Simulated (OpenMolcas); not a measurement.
# Eu²⁺ among point charges: CASSCF levels and susceptibility

How does a field of 8 point charges split the states of Eu²⁺, and what χT follows?

The numbers are computed with OpenMolcas 26.06 (state-averaged CASSCF, spin-orbit coupling by RASSI with atomic mean-field integrals), except any that are marked as measured or tabulated.

**1. Starting point**

```
Species                           : Eu²⁺ (europium, Z = 63, 61 electrons)
Basis                             : ANO-RCC-VDZP [7s6p4d2f1g], 68 functions
Scalar Hamiltonian                : DKH2, point nucleus
Inactive shells                   : 1s 2s 2p 3s 3p 3d 4s 4p 4d 5s 5p
Active space                      : 7 electrons in 7 orbitals (4f)
Some configurations of this space : 4f7
Orbitals                          : optimised for the highest spin of each parity, averaged over all roots
```

The outer shells:

4f7
```
4f [↑ ][↑ ][↑ ][↑ ][↑ ][↑ ][↑ ]
```

The ion sits among 8 point charges of -0.5 e arranged as a hexagonal bipyramid (D6h), 2.65 Å from the ion, with the axial distance 3.153 Å.

The work runs as a chain of OpenMolcas steps in one folder; each step below is one input file. Labels, J, g values, rates, χT and fits are worked out afterwards by a script from the matrices that RASSI stores. The input lists half of the charges; inversion (Group=XYZ) makes the rest.

**2. Basis and integrals**

File a.inp:

```
&GATEWAY
Coord
1

Eu 0.0 0.0 0.0
Basis=ANO-RCC-VDZP
Group=XYZ
NoMove
AngMom=0.0 0.0 0.0
AMFI
XField
4 Angstrom 0
2.650000 0.000000 0.000000 -0.500000
1.325000 2.294967 0.000000 -0.500000
1.325000 -2.294967 0.000000 -0.500000
0.000000 0.000000 3.153500 -0.500000
&SEWARD
```

Started as:

```bash
> OMP_NUM_THREADS=1 MOLCAS_MEM=2252 MOLCAS_PROJECT=a pymolcas a.inp > a.log
```

The log of the run:

```text
Basis set label: EU.ANO-RCC...7S6P4D2F1G.

      Electronic valence basis set:
      ------------------
      Associated Effective Charge  63.000000 au
      Associated Actual Charge     63.000000 au
      Nuclear Model: Point charge

      Shell  nPrim  nBasis  Cartesian Spherical Contaminant
         s      25       7        X
         p      22       6        X
         d      15       4                 X
         f      11       2                 X
         g       4       1                 X
                  Relativistic Douglas-Kroll-Hess integrals:
                    - DKH order of Hamiltonian: 2
                    - DKH order of Properties : 0
                  Atomic mean-field integrals
```

**3. CASSCF: octets of odd parity, 1 root**

File a.inp:

```
&RASSCF
FileOrb=start.orb
Symmetry=2
Spin=8
nActEl=7 0 0
Inactive=15 12
Ras2=0 7
CIRoot=1 1 1
SDav=1
CIMx=300
Iter=120 100
PrWF=0.3
OrbListing=Nothing
MaxOrb=0
>>> COPY $Project.JobIph JOB001
```

start.orb holds the contracted functions of the basis, ordered by shell, or the orbitals of the step before.

The log of the run, cut to the lines that bear on the results:

```text
[...]
      Number of active orbitals                  7
[...]
      Spin quantum number                      3.5
[...]
      Active orbitals                            0   7
[...]
      Number of CSFs                             1
      Number of root(s) required                 1
[...]
      Convergence after  9 iterations
[...]
      Natural orbitals and occupation numbers for root  1
      sym 2:   1.000000   1.000000   1.000000   1.000000   1.000000   1.000000   1.000000
::    RASSCF root number  1 Total energy: -10835.90533465
```

**4. CASSCF: sextets of odd parity, 48 roots**

File a.inp:

```
&RASSCF
FileOrb=start.orb
Symmetry=2
Spin=6
nActEl=7 0 0
Inactive=15 12
Ras2=0 7
CIRoot=48 48 1
SDav=48
CIMx=300
Iter=120 100
PrWF=0.3
OrbListing=Nothing
MaxOrb=0
CIOnly
>>> COPY $Project.JobIph JOB002
```

Started as:

```bash
> OMP_NUM_THREADS=1 MOLCAS_MEM=2252 MOLCAS_PROJECT=a pymolcas a.inp > a.log
```

The log of the run, cut to the lines that bear on the results:

```text
[...]
      Number of active orbitals                  7
[...]
      Spin quantum number                      2.5
[...]
      Active orbitals                            0   7
[...]
      Number of CSFs                            48
      Number of root(s) required                48
[...]
      Natural orbitals and occupation numbers for root  1
      sym 2:   0.988714   1.001379   1.009907   1.012644   1.000507   1.002873   0.983976
      Natural orbitals and occupation numbers for root  2
      sym 2:   0.988175   1.004624   0.999553   1.012192   1.010569   1.000081   0.984807
      Natural orbitals and occupation numbers for root  3
      sym 2:   1.019770   1.000000   1.000000   1.000000   1.000000   1.000000   0.980230
::    RASSCF root number  1 Total energy: -10835.73592624
::    RASSCF root number  2 Total energy: -10835.73592624
::    RASSCF root number  3 Total energy: -10835.73561489
[...]
::    RASSCF root number 27 Total energy: -10835.63127255
::    RASSCF root number 28 Total energy: -10835.63122502
::    RASSCF root number 29 Total energy: -10835.63122502
::    RASSCF root number 30 Total energy: -10835.63092258
```

CIOnly: the orbitals of an earlier block are kept, and only the CI is solved.

**5. RASSI: spin-orbit coupling between the states**

File a.inp:

```
&RASSI
NrOfJobIphs=2 1 21
1
1 2 3 4 5 6 7 8 9 10 11 12 13 14 15 16 17 18 19 20 21
IphNames
JOB001
JOB002
EJob
SpinOrbit
DIPRint=1.0
SOCoupling=1000.0
Subsets=2
Property=9
'ANGMOM' 1 'ANGMOM' 2 'ANGMOM' 3 'MLTPL  1' 1 'MLTPL  1' 2 'MLTPL  1' 3
'AMFI' 1 'AMFI' 2 'AMFI' 3
SOProperty=3
'ANGMOM' 1 'ANGMOM' 2 'ANGMOM' 3
```

The log of the run, cut to the lines that bear on the results:

```text
SPIN-FREE ENERGIES:
  (Shifted by EMIN (a.u.) =     -10835.9053346530)
 SF State       Relative EMIN(au)   Rel lowest level(eV)    D:o, cm**(-1)      L_eff
     1             0.0000000000        0.0000000000              0.0000         0.0
     2             0.1694084126        4.6098377489          37180.8489         1.0
     3             0.1694084126        4.6098377489          37180.8489         1.0
     4             0.1697197593        4.6183099231          37249.1816         1.0
     5             0.1811863724        4.9303323612          39765.8123         6.0
     6             0.1811933358        4.9305218457          39767.3406         6.0
     7             0.1811933358        4.9305218457          39767.3406         6.0
     8             0.1812153447        4.9311207372          39772.1710         6.0
     9             0.1812153447        4.9311207372          39772.1710         6.0
    10             0.1812571033        4.9322570474          39781.3359         6.0
[...]
Eigenvalues of complex Hamiltonian:
   -----------------------------------
  (Shifted by EMIN (a.u.) =     -10835.9053346530)
 SO State       Relative EMIN(au)   Rel lowest level(eV)    D:o, cm**(-1)     J-value
     1            -0.0028818422        0.0000000000              0.0000         3.5
     2            -0.0028818422        0.0000000000              0.0000         3.5
     3            -0.0028804635        0.0000375163              0.3026         3.2
     4            -0.0028804635        0.0000375163              0.3026         3.2
     5            -0.0028777066        0.0001125344              0.9077         2.6
     6            -0.0028777066        0.0001125344              0.9077         2.6
     7            -0.0028735727        0.0002250233              1.8149         1.4
     8            -0.0028735727        0.0002250233              1.8149         1.4
     9             0.1656226815        4.5852416772          36982.4682         2.5
    10             0.1656226815        4.5852416772          36982.4682         2.5
    11             0.1657342463        4.5882775110          37006.9539         2.0
[...]
```

Time for these steps: 32 s (1 thread of AMD EPYC 9R45 (Zen 5), shared host).

States without spin-orbit coupling:

```csv
state,degeneracy,E (cm-1),free-ion L (%)
octet,1,0,S (100)
sextet,2,37181,P (100)
sextet,1,37249,P (100)
sextet,1,39766,I (100)
sextet,2,39767,I (100)
sextet,2,39772,I (100)
sextet,1,39781,I (100)
sextet,1,39782,I (100)
sextet,2,39798,I (100)
sextet,2,39828,I (100)
sextet,2,39885,I (100)
sextet,2,44595,D (100)
sextet,2,44709,D (100)
sextet,1,44755,D (100)
```

With spin-orbit coupling:

```json
{"E (cm-1)": "0.0", "Degeneracy": "2", "2S+1": "8", "J": "3.50", "abs mJ (%)": "1/2 (100)", "g": "2.00 7.99 7.99"}
{"E (cm-1)": "0.3", "Degeneracy": "2", "2S+1": "8", "J": "3.50", "abs mJ (%)": "3/2 (100)", "g": "0.00 0.00 5.99"}
{"E (cm-1)": "0.9", "Degeneracy": "2", "2S+1": "8", "J": "3.50", "abs mJ (%)": "5/2 (100)", "g": "0.00 0.00 9.99"}
{"E (cm-1)": "1.8", "Degeneracy": "2", "2S+1": "8", "J": "3.50", "abs mJ (%)": "7/2 (100)", "g": "0.00 0.00 13.98"}
{"E (cm-1)": "36982", "Degeneracy": "2", "2S+1": "6", "J": "2.50", "abs mJ (%)": "1/2 (100)", "g": "2.16 5.63 5.63"}
{"E (cm-1)": "37007", "Degeneracy": "2", "2S+1": "6", "J": "2.46", "abs mJ (%)": "3/2 (100)", "g": "0.00 0.00 6.37"}
{"E (cm-1)": "37122", "Degeneracy": "2", "2S+1": "6", "J": "2.50", "abs mJ (%)": "5/2 (100)", "g": "0.00 0.00 9.39"}
{"E (cm-1)": "37403", "Degeneracy": "2", "2S+1": "6", "J": "1.82", "abs mJ (%)": "3/2 (100)", "g": "0.00 0.00 6.13"}
{"E (cm-1)": "37422", "Degeneracy": "2", "2S+1": "6", "J": "2.27", "abs mJ (%)": "1/2 (100)", "g": "1.86 5.37 5.37"}
{"E (cm-1)": "37563", "Degeneracy": "2", "2S+1": "6", "J": "3.36", "abs mJ (%)": "3/2 (100)", "g": "0.00 0.00 5.35"}
{"E (cm-1)": "37564", "Degeneracy": "2", "2S+1": "6", "J": "3.02", "abs mJ (%)": "1/2 (100)", "g": "1.92 6.25 6.25"}
{"E (cm-1)": "37602", "Degeneracy": "2", "2S+1": "6", "J": "3.50", "abs mJ (%)": "5/2 (100)", "g": "0.00 0.00 8.48"}
{"E (cm-1)": "37681", "Degeneracy": "2", "2S+1": "6", "J": "3.50", "abs mJ (%)": "7/2 (100)", "g": "0.00 0.00 11.95"}
{"E (cm-1)": "40388", "Degeneracy": "2", "2S+1": "6", "J": "5.70", "abs mJ (%)": "1/2 (100)", "g": "0.03 0.03 5.99"}
{"E (cm-1)": "40389", "Degeneracy": "2", "2S+1": "6", "J": "6.26", "abs mJ (%)": "1/2 (100)", "g": "0.04 0.04 3.75"}
{"E (cm-1)": "40391", "Degeneracy": "2", "2S+1": "6", "J": "5.74", "abs mJ (%)": "3/2 (100)", "g": "0.00 0.00 7.88"}
{"E (cm-1)": "40393", "Degeneracy": "2", "2S+1": "6", "J": "4.97", "abs mJ (%)": "1/2 (100)", "g": "1.39 1.39 3.19"}
{"E (cm-1)": "40394", "Degeneracy": "2", "2S+1": "6", "J": "7.03", "abs mJ (%)": "3/2 (100)", "g": "0.00 0.00 0.50"}
{"E (cm-1)": "40395", "Degeneracy": "2", "2S+1": "6", "J": "4.84", "abs mJ (%)": "1/2 (100)", "g": "1.68 1.68 1.87"}
{"E (cm-1)": "40397", "Degeneracy": "2", "2S+1": "6", "J": "6.68", "abs mJ (%)": "1/2 (100)", "g": "1.07 8.29 8.29"}
{"E (cm-1)": "40398", "Degeneracy": "2", "2S+1": "6", "J": "5.86", "abs mJ (%)": "3/2 (100)", "g": "0.00 0.00 5.61"}
{"E (cm-1)": "40398", "Degeneracy": "2", "2S+1": "6", "J": "6.15", "abs mJ (%)": "5/2 (100)", "g": "0.00 0.00 9.89"}
{"E (cm-1)": "40401", "Degeneracy": "2", "2S+1": "6", "J": "7.65", "abs mJ (%)": "5/2 (100)", "g": "0.68 0.68 3.14"}
{"E (cm-1)": "40401", "Degeneracy": "2", "2S+1": "6", "J": "8.26", "abs mJ (%)": "1/2 (100)", "g": "1.36 11.26 11.26"}
```

Principal g values are given for doublets only; a zero marks a field direction without first-order Zeeman splitting.

Powder χT (cm³ K/mol): 7.81 at 2 K, 7.85 at 5 K, 7.86 at 10 K, 7.86 at 20 K, 7.86 at 50 K, 7.86 at 100 K, 7.86 at 150 K, 7.86 at 200 K, 7.86 at 250 K, 7.86 at 300 K.

Stevens parameters of the J = 7/2 multiplet, 2 cm⁻¹ wide (cm⁻¹): B20 = 5.041e-02.

Orbitals of the lowest block (energies include the constant potential of the surroundings):

```csv
shell,space,energy (hartree),mean occupation,⟨r²⟩ (bohr²)
1s,inactive,-1789.3580,2.000,0.000645
2s,inactive,-298.0428,2.000,0.0106
2p,inactive,-265.8693,6.000,0.00853
3s,inactive,-67.1620,2.000,0.0706
3p,inactive,-56.8753,6.000,0.0707
3d,inactive,-42.8484,10.000,0.0598
4s,inactive,-13.8994,2.000,0.363
4p,inactive,-10.4081,6.000,0.409
4d,inactive,-5.3723,10.000,0.502
4f,RAS2,,7.000,1.02
5s,inactive,-1.7167,2.000,2.25
5p,inactive,-0.7931,6.000,3.06
```

**6. Results**

| quantity | value |
| --- | --- |
| method | CASSCF |
| spin-free ground state | octet, 1-fold in its orbital part |
| lowest level | 2-fold, g = 2.00, 7.99, 7.99 |
| next level | 0.3 cm⁻¹ |
| χT at 300 K | 7.86 cm³ K/mol |
| effective moment at 300 K | 7.93 μB |

The spin-free ground state (octet) comes to 100 % from free-ion S terms and keeps the highest spin of the shell. The sextets rest on orbitals optimised for another spin in at least one step, which raises them against the optimised states. Not all states of the active space went into the spin-orbit step. Terms of lower spin are left out of the spin-orbit mixing, so the small splitting that they give the half-filled shell's ground term is missing or unsound. High states of lower spin are left out of the spin-orbit mixing, and CASSCF puts spin-flip levels too high. Point charges carry no covalency, so the field is a model and not that of real ligands.
